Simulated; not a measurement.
# FH4InOSSi: single points with varied inputs

How do the results and run time of FH4InOSSi respond when the settings are drawn wide?

Program: an electronic-structure code, Gaussian basis. Level of theory: the settings change from run to run. These are calculated values, not measurements.

### 1 The relaxed structure

The structure was relaxed beforehand with PBE0-D4 in a triple-zeta def2 set. In takes a core potential in def2 sets; no spin-orbit term is included.

9 atoms, charge 0, spin multiplicity 1.

Atoms are counted from 1 here; the program's logs count them from 0.

Bond lengths: O1–In2 1.973 Å, O1–H6 0.961 Å, In2–S3 2.454 Å, In2–H7 1.693 Å, S3–Si4 2.088 Å, Si4–F5 1.639 Å, Si4–H8 1.480 Å, Si4–H9 1.480 Å. Angles: In2–O1–H6 111.6°, O1–In2–S3 109.3°, O1–In2–H7 124.4°, S3–In2–H7 125.6°, In2–S3–Si4 88.8°, S3–Si4–F5 105.3°, S3–Si4–H8 114.4°, S3–Si4–H9 113.7°, F5–Si4–H8 105.4°, F5–Si4–H9 106.4°, H8–Si4–H9 110.8°.

### 2 wB97X/ANO-RCC-VTZP

This run has atoms shaken by 0.08 Å.

Contents of in.yaml:

```yaml
crystal:
  periodic: [false, false, false]
  atoms:
    - {symbol: O, position_ang: [-0.348074, 2.661920, -0.636445]}
    - {symbol: In, position_ang: [0.604654, 1.379716, 0.301350]}
    - {symbol: S, position_ang: [-0.646762, -0.193469, 1.477999]}
    - {symbol: Si, position_ang: [-0.364509, -1.781330, 0.062163]}
    - {symbol: F, position_ang: [0.621520, -0.873526, -0.810283]}
    - {symbol: H, position_ang: [-1.297896, 2.424077, -0.634023]}
    - {symbol: H, position_ang: [2.483219, 1.504994, 0.564613]}
    - {symbol: H, position_ang: [0.596378, -2.754524, 0.516029]}
    - {symbol: H, position_ang: [-1.499587, -2.066420, -0.704527]}
basis:
  gaussian: {orbitals: ANO-RCC-VTZP}
hamiltonian: {xc: {name: wB97X}}
output: {forces: true}
```

Command:

```bash
$ dft run in.yaml --threads 4 --pin off --events-out ev --progress --plain --max-ram 10444MiB
```

The program printed, shortened:

```text
Functional definition: wB97X
  name "wB97X"
  cite "Chai & Head-Gordon, J. Chem. Phys. 128, 084106 (2008) doi:10.1063/1.2834918"
  cite "Becke, J. Chem. Phys. 107, 8554 (1997) doi:10.1063/1.475007"
[...]
  # The coefficients of nought are those of the uniform gas.
[...]
      + exact_x_lr(omega)
[...]
      + integral(e_c_pw_opposite_spin*poly(b97_u_opposite, 1, cos1, cos2, cos3, cos4))
2058 factors; their error is unknown
426 factors; integrals over basis functions are off by at most 1.1e-5 eV
[...]
mean field -183630.72058169 eV, -6748.3045120042 hartree, gradient 7.3e-5 eV, S^2 0.000000; 0 other end points of the search recorded, 0 dependent functions left out
[...]
reference -183630.72051300 eV, -6748.3045094798 hartree; 50, 50 occupied and 202, 202 virtual orbitals, 2058 factors
Total energy: -183630.72051300 eV, -6748.3045094798 hartree
Relativity: scalar
Atom 0 at    -0.348074     2.661920    -0.636445 Å, force    -2.995640     1.860688    -1.697978 eV/Å
Atom 1 at     0.604654     1.379716     0.301350 Å, force     4.668997    -1.612167     1.604903 eV/Å
Atom 2 at    -0.646762    -0.193469     1.477999 Å, force    -1.500925    -1.526521     1.103592 eV/Å
Atom 3 at    -0.364509    -1.781330     0.062163 Å, force     0.991492     2.119631     2.280355 eV/Å
Atom 4 at     0.621520    -0.873526    -0.810283 Å, force     1.179008     0.474770    -2.296607 eV/Å
Atom 5 at    -1.297896     2.424077    -0.634023 Å, force     0.909111     0.560521    -0.176947 eV/Å
Atom 6 at     2.483219     1.504994     0.564613 Å, force    -1.799675    -0.053616    -0.295413 eV/Å
Atom 7 at     0.596378    -2.754524     0.516029 Å, force    -0.186313    -1.037302     0.256214 eV/Å
Atom 8 at    -1.499587    -2.066420    -0.704527 Å, force    -1.266054    -0.786003    -0.778119 eV/Å
Dipole moment:    -0.242395    -0.573091    -0.118796 e Å
```

It took 35 s on 4 threads of Arm Neoverse V2, shared host; peak memory 1.7 GiB.

Largest force 5.194 eV/Å, dipole 3.04 D.

### 3 revPBE0/def2-SVP

This run has charge -1, multiplicity 2, density fitting with def2-universal-jkfit, a grid of angular degree 47.

Contents of in.yaml:

```yaml
crystal:
  periodic: [false, false, false]
  atoms:
    - {symbol: O, position_ang: [-0.354782, 2.626399, -0.665789]}
    - {symbol: In, position_ang: [0.716928, 1.324070, 0.358686]}
    - {symbol: S, position_ang: [-0.785981, -0.246813, 1.498047]}
    - {symbol: Si, position_ang: [-0.316262, -1.676429, 0.049890]}
    - {symbol: F, position_ang: [0.632615, -0.896645, -1.035714]}
    - {symbol: H, position_ang: [-1.290442, 2.409518, -0.643473]}
    - {symbol: H, position_ang: [2.389626, 1.434512, 0.592912]}
    - {symbol: H, position_ang: [0.500278, -2.806154, 0.547261]}
    - {symbol: H, position_ang: [-1.491971, -2.168458, -0.701819]}
basis:
  gaussian: {orbitals: def2-SVP, fitting: {mean_field: def2-universal-jkfit}, final_grid: {core_spheres: 20, valence_spheres: 16, degree: 47}}
total_charge: -1
magnetization: {spin_polarized: true, initial_magnetization: 1}
hamiltonian: {xc: {name: revPBE0}}
output: {forces: true}
```

Launched as before.

The program printed, shortened:

```text
Functional definition: revPBE0
  name "revPBE0"
  cite "Zhang & Yang, Phys. Rev. Lett. 80, 890 (1998) doi:10.1103/PhysRevLett.80.890"
  cite "Adamo & Barone, J. Chem. Phys. 110, 6158 (1999) doi:10.1063/1.478522"
  cite "Perdew, Burke & Ernzerhof, Phys. Rev. Lett. 77, 3865 (1996) doi:10.1103/PhysRevLett.77.3865"
[...]
700 factors; integrals over basis functions are off by at most 3.5e-1 eV
[...]
mean field -28704.29920914 eV, -1054.8635394632 hartree, gradient 1.6e-5 eV, S^2 0.753533; 2 other end points of the search recorded, 0 dependent functions left out
[...]
reference -28704.29925913 eV, -1054.8635413001 hartree; 37, 36 occupied and 73, 74 virtual orbitals, 700 factors
Total energy: -28704.29925913 eV, -1054.8635413001 hartree
Atom 0 at    -0.354782     2.626399    -0.665789 Å, force    -0.614306     0.902871    -1.542968 eV/Å
Atom 1 at     0.716928     1.324070     0.358686 Å, force     0.589184     0.882973     2.027199 eV/Å
Atom 2 at    -0.785981    -0.246813     1.498047 Å, force    -0.278153    -0.638064     0.116246 eV/Å
Atom 3 at    -0.316262    -1.676429     0.049890 Å, force    -1.095305    -0.556247     1.392130 eV/Å
Atom 4 at     0.632615    -0.896645    -1.035714 Å, force     0.675424     0.365059    -1.046169 eV/Å
Atom 5 at    -1.290442     2.409518    -0.643473 Å, force    -0.053692    -0.074244     0.146054 eV/Å
Atom 6 at     2.389626     1.434512     0.592912 Å, force     0.620889    -0.316177    -0.504179 eV/Å
Atom 7 at     0.500278    -2.806154     0.547261 Å, force     0.263881    -0.343966    -0.110173 eV/Å
Atom 8 at    -1.491971    -2.168458    -0.701819 Å, force    -0.107921    -0.222204    -0.478141 eV/Å
Dipole moment:    -0.040014    -0.395264    -0.261954 e Å
```

Wall time 5.5 s (4 threads of Arm Neoverse V2, shared host); peak memory 0.37 GiB.

Largest force 2.288 eV/Å, ⟨S²⟩ 0.754.

### 4 B97M-V/STO-3G

Set apart from the defaults: high accuracy, the search for lower states set to off.

Edit in.yaml of step 3 so:

```diff
@@ -13,6 +13,6 @@
 basis:
-  gaussian: {orbitals: def2-SVP, fitting: {mean_field: def2-universal-jkfit}, final_grid: {core_spheres: 20, valence_spheres: 16, degree: 47}}
-total_charge: -1
-magnetization: {spin_polarized: true, initial_magnetization: 1}
-hamiltonian: {xc: {name: revPBE0}}
+  gaussian: {orbitals: STO-3G}
+hamiltonian: {xc: {name: B97M-V}}
+accuracy: high
+scf: {lower_state_search: off}
 output: {forces: true}
```

Same command.

The program printed, shortened:

```text
Functional definition: B97M-V
  name "B97M-V"
  cite "Mardirossian & Head-Gordon, J. Chem. Phys. 142, 074111 (2015) doi:10.1063/1.4907719"
  cite "Becke, J. Chem. Phys. 107, 8554 (1997) doi:10.1063/1.475007"
  cite "Vydrov & Van Voorhis, J. Chem. Phys. 133, 244103 (2010) doi:10.1063/1.3521275"
  # Of w^i u^j: cxij and so on, Table III.
[...]
  gx(w, u) = cx00 + cx01*u + cx02*u^2 + (cx10 + cx11*u)*w
  gss(w, u) = css00 + css02*u^2 + css10*w + (css32*w^3 + css42*w^4)*u^2
  gos(w, u) = cos00 + cos01*u + cos03*u^3 + cos10*w + cos32*w^3*u^2
[...]
      + integral(e_c_pw_mod_opposite_spin*gos(b97_w_opposite, b97_u_opposite)) + vv10(b, c)
[...]
1218 factors; integrals over basis functions are off by at most 2.3e-8 eV
[...]
mean field -177948.54771197 eV, -6539.4885105572 hartree, gradient 2.6e-8 eV, S^2 0.000000; 0 other end points of the search recorded, 0 dependent functions left out
[...]
Atom 0 at    -0.354782     2.626399    -0.665789 Å, force     4.420310    -0.210891     0.683311 eV/Å
Atom 1 at     0.716928     1.324070     0.358686 Å, force     0.052802    -0.396913    -0.901078 eV/Å
Atom 2 at    -0.785981    -0.246813     1.498047 Å, force     0.574794     0.723572    -0.434404 eV/Å
Atom 3 at    -0.316262    -1.676429     0.049890 Å, force    -0.894142    -1.058586     0.986026 eV/Å
Atom 4 at     0.632615    -0.896645    -1.035714 Å, force     0.889641     1.870953    -0.356231 eV/Å
Atom 5 at    -1.290442     2.409518    -0.643473 Å, force    -3.031169    -1.072532     0.342120 eV/Å
Atom 6 at     2.389626     1.434512     0.592912 Å, force    -2.090811    -0.104928    -0.331628 eV/Å
Atom 7 at     0.500278    -2.806154     0.547261 Å, force    -0.457153     0.278961    -0.305424 eV/Å
Atom 8 at    -1.491971    -2.168458    -0.701819 Å, force     0.535728    -0.029637     0.317309 eV/Å
Dipole moment:    -0.090133    -0.203856    -0.085265 e Å
Checks for a lower state left out: stability, starts, cluster_reference, orbital_swaps, neighbouring_geometries, increment
```

It took 16 s on 4 threads of Arm Neoverse V2, shared host; peak memory 0.31 GiB.

Largest force 4.478 eV/Å, dipole 1.15 D.

### 5 r2SCAN/def2-mTZVP

Options: charge +1, multiplicity 2, restricted open-shell orbitals, high accuracy.

Edit in.yaml of step 4 so:

```diff
@@ -13,6 +13,7 @@
 basis:
-  gaussian: {orbitals: STO-3G}
-hamiltonian: {xc: {name: B97M-V}}
+  gaussian: {orbitals: def2-mTZVP}
+total_charge: 1
+magnetization: {spin_polarized: false, initial_magnetization: 1}
+hamiltonian: {xc: {name: r2SCAN}}
 accuracy: high
-scf: {lower_state_search: off}
 output: {forces: true}
```

Launched as before.

The program printed, shortened:

```text
Functional definition: r2SCAN
  name "r2SCAN"
  cite "Furness, Kaplan, Ning, Perdew & Sun, J. Phys. Chem. Lett. 11, 8208 (2020) doi:10.1021/acs.jpclett.0c02405"
  cite "Furness, Kaplan, Ning, Perdew & Sun, J. Phys. Chem. Lett. 11, 9248 (2020) doi:10.1021/acs.jpclett.0c03077"
  parent r2scan
[...]
2770 factors; integrals over basis functions are off by at most 1.1e-8 eV
[...]
mean field -28710.53895705 eV, -1055.0928459694 hartree, gradient 2.2e-8 eV, S^2 0.750000; 8 other end points of the search recorded, 0 dependent functions left out
[...]
reference -28710.53896258 eV, -1055.0928461724 hartree; 36, 35 occupied and 99, 100 virtual orbitals, 2770 factors
Total energy: -28710.53896258 eV, -1055.0928461724 hartree
Atom 0 at    -0.354782     2.626399    -0.665789 Å, force     0.157042    -0.166000     0.060540 eV/Å
Atom 1 at     0.716928     1.324070     0.358686 Å, force     1.163635     0.632327    -0.326567 eV/Å
Atom 2 at    -0.785981    -0.246813     1.498047 Å, force    -0.634290     0.165886     0.987380 eV/Å
Atom 3 at    -0.316262    -1.676429     0.049890 Å, force     0.512694    -1.275562    -1.632161 eV/Å
Atom 4 at     0.632615    -0.896645    -1.035714 Å, force    -0.205173     0.260547     0.444277 eV/Å
Atom 5 at    -1.290442     2.409518    -0.643473 Å, force    -0.683800     0.193825    -0.183236 eV/Å
Atom 6 at     2.389626     1.434512     0.592912 Å, force    -0.080307    -0.114998     0.074112 eV/Å
Atom 7 at     0.500278    -2.806154     0.547261 Å, force    -0.035874     0.110900     0.396181 eV/Å
Atom 8 at    -1.491971    -2.168458    -0.701819 Å, force    -0.193928     0.193075     0.179474 eV/Å
Dipole moment:    -0.370169    -0.710891     0.409103 e Å
```

Run time: 44 s. Hardware: 4 threads of Arm Neoverse V2, shared host; peak memory 0.85 GiB.

Largest force 2.134 eV/Å.

[end of part 1 of 2]
